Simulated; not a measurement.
# Rb2YAgCl6: normal modes, part 3 of 3

This session takes Rb2YAgCl6 and sets out to relax the cell and compute the harmonic modes.

DFT PBEsol, scalar-relativistic, plane waves, PAW. The steps go on from the part before.

**4. The undisturbed cell**

input.yaml reads:

```yaml
crystal:
  lattice:
    - [0.0, 5.254383377, 5.254383377]
    - [5.254383377, 0.0, 5.254383377]
    - [5.254383377, 5.254383377, 0.0]
  atoms:
    - { symbol: Rb, position: [0.75, 0.75, 0.75] }
    - { symbol: Rb, position: [0.25, 0.25, 0.25] }
    - { symbol: "Y", position: [0.5, 0.5, 0.5] }
    - { symbol: Ag, position: [0.0, 0.0, 0.0] }
    - { symbol: Cl, position: [0.7471838226, 0.2528161774, 0.2528161774] }
    - { symbol: Cl, position: [0.2528161774, 0.2528161774, 0.7471838226] }
    - { symbol: Cl, position: [0.2528161774, 0.7471838226, 0.7471838226] }
    - { symbol: Cl, position: [0.2528161774, 0.7471838226, 0.2528161774] }
    - { symbol: Cl, position: [0.7471838226, 0.2528161774, 0.7471838226] }
    - { symbol: Cl, position: [0.7471838226, 0.7471838226, 0.2528161774] }
basis:
  ecutwfc: 420
kpoints:
  mp_grid: { grid: [4, 4, 4] }
hamiltonian:
  xc: pbesol
scf:
  occupations: { method: gaussian, width: 0.05 }
output:
  forces: true
  stress: true
  eigenvalues: true
```

On the command line:

```bash
$ dft run input.yaml --threads 2 --pin off --max-ram 5120MiB --backend cpu --events-out ev --progress --plain --runs-dir out
```

Output:

```text
Warning: RAYON_NUM_THREADS=2 ignored (pool sized by the plan → 2); use --threads N
Engine: dft, aarch64-unknown-linux-gnu
Pseudopotentials: kind: paw
Pseudopotential: Rb, paw, valence charge 9, recommended cutoff 420 eV (normal), Rb.paw
Pseudopotential: Y, paw, valence charge 11, recommended cutoff 420 eV (normal), Y.paw
Pseudopotential: Ag, paw, valence charge 19, recommended cutoff 420 eV (normal), Ag.paw
Pseudopotential: Cl, paw, valence charge 7, recommended cutoff 420 eV (normal), Cl.paw
Functional definition: PBEsol
  exchange = pbesol_x
  correlation = pbesol_c
Crystal: 10 atoms, lattice volume = 290.132 Å³
Basis set: ecut = 420 eV, 5769 PW (Γ), exchange–correlation on 100×100×100 points (8 copies of the dense FFT grid, shifted against one another)
Bands: 55, of which v1, the nominal top of the filled ones, is band 45 counted from 1 (44 counted from 0)
Symmetry: 48 space group operations
Space group: Fm-3m (ITA 225), of the structure as read, at distance tolerance 6.6e-5 Å
k-points: 8 of 64
Non-local potential: Rb, projectors of the file, l = 0: 3, l = 1: 2, l = 2: 2
Non-local potential: Y, projectors of the file, l = 0: 3, l = 1: 2, l = 2: 2, l = 3: 1
Non-local potential: Ag, projectors of the file, l = 0: 3, l = 1: 2, l = 2: 2, l = 3: 1
Non-local potential: Cl, projectors of the file, l = 0: 2, l = 1: 2, l = 2: 2
PAW form: soft (Blöchl's): semilocal exchange-correlation on the pseudo side does not see the compensation charge
PAW frozen core: Rb, regenerated for the run's functional, and the local potential with it (the file was generated under x = pbe(κ = 0.804, μ = 0.2195149727645171), c = pbe(β = 0.06672455060314922))
PAW frozen core: Y, regenerated for the run's functional, and the local potential with it (the file was generated under x = pbe(κ = 0.804, μ = 0.2195149727645171), c = pbe(β = 0.06672455060314922))
PAW frozen core: Ag, regenerated for the run's functional, and the local potential with it (the file was generated under x = pbe(κ = 0.804, μ = 0.2195149727645171), c = pbe(β = 0.06672455060314922))
PAW frozen core: Cl, regenerated for the run's functional, and the local potential with it (the file was generated under x = pbe(κ = 0.804, μ = 0.2195149727645171), c = pbe(β = 0.06672455060314922))
PAW one-centre angular grid: Rb, 110 points (default); XC on 64 Gauss nodes
PAW one-centre angular grid: Y, 590 points (default); XC on 64 Gauss nodes
PAW one-centre angular grid: Ag, 590 points (default); XC on 64 Gauss nodes
PAW one-centre angular grid: Cl, 110 points (default); XC on 64 Gauss nodes
Initial density: superposition of atomic densities (neutral atoms: chi_scale 0, normalization atom), corrected by the library's trained network
Initial wavefunctions: pseudopotential atomic-orbital guess
Functional: x = pbesol(κ = 0.804, μ = 0.12345679012345678), c = pbesol(β = 0.046)
SCF iter   1: F=—  HF=-24134.235764 eV  |F-HF|=—  |Δ(HF+E_count)|=         —  Δρ=4.42e-3  dr2=7.53e-2  ethr=1.77e-3  ⟨swp⟩=8.1  Hψ=1866  notcnv=0
preconditioner: auto → Resta (q_TF=auto, 2.245 Å⁻¹)  ε∞=3.8  [insulator: Δε(μ)=3.470 eV  Ē_g=10.877 eV  σ=0.050 eV  W_gap=1.00  n_scr=58 (ndim 8)  ℏωp=18.2 eV  f_vac=0.056  D(μ)=0.00/eV (n_scr^D=0)  ε∞_Penn≈3.8]
SCF iter   2: F=—  HF=-24134.218134 eV  |F-HF|=—  |Δ(HF+E_count)|=   1.76e-2  Δρ=1.55e-3  dr2=9.11e-3  ethr=8.36e-5  ⟨swp⟩=2.0  Hψ=730  notcnv=0  defer=18
SCF iter   3: F=—  HF=-24134.216444 eV  |F-HF|=—  |Δ(HF+E_count)|=   1.69e-3  Δρ=6.10e-4  dr2=9.36e-4  ethr=1.01e-5  ⟨swp⟩=2.0  Hψ=665  notcnv=0  defer=7
automatic band count: iteration 3 solves 53 bands in place of 55: the levels show a gap, and the empty bands left out lie too high to hold charge; the band table lists the bands solved (type scf.n_extra_bands for more)
SCF iter   4: F=—  HF=-24134.216486 eV  |F-HF|=—  |Δ(HF+E_count)|=   4.23e-5  Δρ=2.06e-4  dr2=1.20e-4  ethr=1.04e-6  ⟨swp⟩=2.0  Hψ=750  notcnv=0  defer=7
SCF iter   5: F=—  HF=-24134.216535 eV  |F-HF|=—  |Δ(HF+E_count)|=   4.83e-5  Δρ=4.12e-5  dr2=4.37e-6  ethr=1.34e-7  ⟨swp⟩=2.0  Hψ=582  notcnv=0  defer=7
SCF iter   6: F=—  HF=-24134.216410 eV  |F-HF|=—  |Δ(HF+E_count)|=   1.25e-4  Δρ=1.13e-5  dr2=2.90e-7  ethr=4.85e-9  ⟨swp⟩=2.0  Hψ=674  notcnv=0  defer=7
SCF iter   7: F=-24134.216410 eV  HF=-24134.216410 eV  |F-HF|=1.24e-8  |Δ(HF+E_count)|=   5.39e-7  Δρ=1.66e-6  dr2=1.26e-8  ethr=1.11e-10  ⟨swp⟩=10.4  Hψ=1929  notcnv=0
SCF 1 converged in 7 iterations: F = -24134.216410 eV  dr2 = 1.26e-8
SCF converged after 7 iterations
Free energy (F): -24134.216410 eV
Harris-Foulkes:  -24134.216410 eV  (|F-HF|=1.24e-8)
Internal energy: -24134.216410 eV  (E = F + TS)
E sigma→0 (E₀):  -24134.216410 eV
Fermi energy:    5.516526 eV
--- Per-component energies (eV) ---
  E_band       = -856.189405
  E_kinetic    = 2185.419654
  E_local      = -7632.861836  (includes V_loc(G=0)·N_el)
  E_nonlocal   = 660.293709
  E_hartree    = 2947.546704
  E_xc         = -1249.633104
  E_vxc        = -1433.027249  (∫ρ·V_xc dr)
  E_paw        = -15600.826523  (= ΣΔE_a)
  E_vpaw       = -531.109698  (= ΣTr[D̂ρ^β])
  E_aug_tail   = 0.000854  (compensation charges beyond the density's cutoff)
  E_ewald      = -5445.345315
  E_core_change = 1.189446  (= ΣΔE_core)
  E_smearing   = -0.000000  (= −TS)
  E_closure    = -0.000000  (closes the sum)
  Σ components = -24134.216410   (vs F -24134.216410, Δ=0.00e0)
--- Forces (eV/Å), atoms counted from 1 ---
  atom   1  Rb     0.00000000     0.00000000    -0.00000000
  atom   2  Rb    -0.00000000     0.00000000     0.00000000
  atom   3  Y      0.00000000    -0.00000000     0.00000000
  atom   4  Ag     0.00000000    -0.00000000     0.00000000
  atom   5  Cl    -0.00204741     0.00000000    -0.00000000
  atom   6  Cl    -0.00000000     0.00000000    -0.00204741
  atom   7  Cl     0.00204741    -0.00000000    -0.00000000
  atom   8  Cl    -0.00000000    -0.00204741     0.00000000
  atom   9  Cl    -0.00000000     0.00204741    -0.00000000
  atom  10  Cl    -0.00000000     0.00000000     0.00204741
  max |Σ_I F_I| component: 1.06e-17 eV/Å
--- Stress (GPa, compression-positive) ---
        0.001638       0.000000      -0.000000
       -0.000000       0.001638      -0.000000
       -0.000000       0.000000       0.001638
  P = ⅓ Tr σ = 0.0016 GPa (0.016 kbar)
--- Band table (eV; the first three rows and the last of 8) ---
  k-point 0: bands = ["-85.4002", "-48.9634", "-48.9634", "-48.9634", "-37.6344", "-21.7960", "-21.7933", "-17.7866", "-17.7866", "-17.7866", "-10.5395", "-10.1028", "-10.1028", "-10.0052", "-10.0052", "-10.0052", "-5.9193", "-5.9193", "-5.9193", "-5.8812", "-5.8812", "-5.8812", "-0.8541", "-0.0179", "-0.0179", "0.5040", "0.5040", "0.5040", "0.6731", "0.6731", "0.6731", "1.9503", "1.9503", "1.9503", "2.2221", "2.2221", "2.2221", "2.2421", "2.2421", "2.2421", "2.5572", "2.5572", "2.5572", "3.2266", "3.2266", "7.2792", "7.7436", "7.7436", "7.7436", "8.5314", "9.3181", "9.4242", "9.4242"]
  k-point 1: bands = ["-85.4002", "-48.9633", "-48.9633", "-48.9633", "-37.6344", "-21.7956", "-21.7937", "-17.7868", "-17.7866", "-17.7866", "-10.4795", "-10.1285", "-10.1285", "-10.0855", "-9.9811", "-9.9811", "-5.9081", "-5.9081", "-5.8923", "-5.8811", "-5.8811", "-5.8674", "-0.6093", "0.0895", "0.0895", "0.4548", "0.5519", "0.6065", "0.6065", "0.6296", "0.6296", "1.5758", "1.5758", "1.6423", "2.0199", "2.0199", "2.0285", "2.3894", "2.3942", "2.3942", "2.4385", "2.4385", "2.4619", "3.5215", "3.5215", "7.6869", "7.8218", "7.8218", "7.9435", "8.9022", "9.5580", "9.8023", "9.8023"]
  k-point 2: bands = ["-85.4002", "-48.9633", "-48.9633", "-48.9633", "-37.6344", "-21.7946", "-21.7946", "-17.7869", "-17.7866", "-17.7866", "-10.3745", "-10.2104", "-10.1477", "-10.1477", "-9.9636", "-9.9636", "-5.8896", "-5.8896", "-5.8883", "-5.8883", "-5.8599", "-5.8591", "-0.0689", "-0.0254", "0.2927", "0.2927", "0.4384", "0.4384", "0.8170", "0.9340", "0.9340", "0.9578", "1.0897", "1.0897", "1.9917", "1.9917", "2.1857", "2.1857", "2.1888", "2.2846", "2.4259", "2.5193", "2.5193", "3.7524", "3.7524", "7.7077", "7.8839", "7.8839", "8.8005", "9.2401", "9.5734", "9.7753", "9.7753"]
  k-point 7: bands = ["-85.4002", "-48.9633", "-48.9633", "-48.9633", "-37.6344", "-21.7946", "-21.7946", "-17.7867", "-17.7867", "-17.7867", "-10.3499", "-10.3078", "-10.1270", "-10.0170", "-10.0170", "-9.9967", "-5.8782", "-5.8782", "-5.8712", "-5.8699", "-5.8679", "-5.8673", "-0.3829", "-0.2973", "0.2405", "0.3485", "0.6031", "0.6031", "0.9242", "0.9242", "1.1250", "1.3050", "1.5922", "1.5922", "1.6252", "1.6252", "1.7030", "1.8102", "2.2217", "2.2217", "2.5939", "2.5939", "2.7396", "3.1422", "3.5571", "7.9306", "7.9456", "7.9456", "8.1735", "9.8123", "9.9887", "9.9887", "10.4191"]
```

Wall time 3.4 s (2 threads of Arm Neoverse V2, shared host); peak memory 0.62 GiB.

The reference gives a free energy of -24134.2164 eV, pressure 0.00 GPa, largest force 0.002 eV/Å and gap on the mesh 3.53 eV.

**5. Changing settings: mp_grid.grid [6, 6, 6]**

Changes to input.yaml since step 4:

```diff
@@ -19,3 +19,3 @@
 kpoints:
-  mp_grid: { grid: [4, 4, 4] }
+  mp_grid: { grid: [6, 6, 6] }
 hamiltonian:
@@ -26,3 +26,3 @@
   forces: true
+  eigenvalues: true
   stress: true
-  eigenvalues: true
```

On the command line:

```bash
$ dft run input.yaml --threads 2 --pin off --max-ram 5120MiB --backend cpu --events-out ev --progress --plain --runs-dir out
```

Output (excerpt; [...] marks lines left out):

```text
Warning: RAYON_NUM_THREADS=2 ignored (pool sized by the plan → 2); use --threads N
[...]
[... 5 set-up lines as earlier in the session ...]
[...]
  atom   5  Cl    -0.00207609     0.00000000     0.00000000
  atom   6  Cl    -0.00000000    -0.00000000    -0.00207609
  atom   7  Cl     0.00207609    -0.00000000    -0.00000000
  atom   8  Cl    -0.00000000    -0.00207609    -0.00000000
[...]
--- Stress (GPa, compression-positive) ---
        0.001453       0.000000      -0.000000
        0.000000       0.001453       0.000000
        0.000000      -0.000000       0.001453
  P = ⅓ Tr σ = 0.0015 GPa (0.015 kbar)
--- Band table (eV; the first three rows and the last of 16) ---
[...]
```

It took 6.1 s on 2 threads of Arm Neoverse V2, shared host; peak memory 0.67 GiB.

```tsv
run	ending	energy change	pressure (GPa)	gap (eV)	force (eV/Å)	cycles	time
step 4	converged	0	0.0	3.53	0.00	7	3.4 s
variant	converged	0.0 meV/atom	0.0	3.53	0.00	7	6.1 s
```

Changing the k-point mesh hardly moves the energy: 0.0 meV/atom. Cost: 6.1 s against 3.4 s.

**6. Normal modes**

Changes to input.yaml since step 4:

```diff
@@ -25,4 +25,8 @@
 output:
-  forces: true
-  stress: true
   eigenvalues: true
+phonons:
+  method: fd
+  supercell: [1, 1, 1]
+  amplitude: 0.02
+  eigenvectors: true
+  dielectric: false
```

On the command line:

```bash
$ dft run input.yaml --threads 2 --pin off --max-ram 5120MiB --backend cpu --events-out ev --progress --plain --runs-dir out
```

Output (excerpt; [...] marks lines left out):

```text
Warning: RAYON_NUM_THREADS=2 ignored (pool sized by the plan → 2); use --threads N
[...]
[... 5 set-up lines as earlier in the session ...]
[...]
  ASR residual per site (eV/Å²): 1.03e-4 1.03e-4 7.60e-3 2.60e-3 3.99e-3 3.99e-3 3.99e-3 3.99e-3 3.99e-3 3.99e-3
  Γ frequencies (cm⁻¹): -50.30 -50.30 -50.30 0.00 0.00 0.00 22.16 22.16 22.16 27.45 27.45 27.45 50.25 50.25 50.25 63.55 63.55 63.55 112.49 112.49 112.49 138.34 138.34 138.34 220.15 220.15 270.75 270.75 270.75 303.42
  density of states and harmonic sums: on the 10×10×10 q-mesh, interpolated from the force constants of a 1×1×1 supercell (no non-analytic term)
  largest difference from the sums on the solved wave vectors: F 4.48e-1 eV, S 5.86e-4 and C_V 1.38e-4 eV/K
[...]
```

It took 52 s on 2 threads of Arm Neoverse V2, shared host; peak memory 0.73 GiB.

Wavenumbers in cm⁻¹, from the file of eigenvectors (i: imaginary; no LO–TO term): 1: 50i, 2: 50i, 3: 50i, 4: 0, 5: 0, 6: 0, 7: 22, 8: 22, 9: 22, 10: 27, 11: 27, 12: 27, 13: 50, 14: 50, 15: 50, 16: 64, 17: 64, 18: 64, 19: 112, 20: 112, 21: 112, 22: 138, 23: 138, 24: 138, 25: 220, 26: 220, 27: 271, 28: 271, 29: 271, 30: 303. Three modes near zero are the rigid translations.

**7. Results**

This closing draws on all 3 parts. Changes of volume or cell count from the first structure of part 1.

| quantity | value |
| --- | --- |
| relaxed cell (conventional) | a = 10.509 Å, b = 10.509 Å, c = 10.509 Å, α = 90.00°, β = 90.00°, γ = 90.00° |
| space group (0.01 Å) | Fm-3m (No. 225) |
| volume | 29.01 Å³/atom |
| formation energy (elements from runs with the same settings, not shown) | -1.86 eV/atom |
| modes | 30 from 50i to 303 cm⁻¹ |
| step 5, run with mp_grid.grid [6, 6, 6] (against step 4) | 0.0 meV/atom |

**Reading.** The relaxed volume is 7.2 % smaller than at the start. 3 modes are unstable at this geometry, the strongest at 50i cm⁻¹.
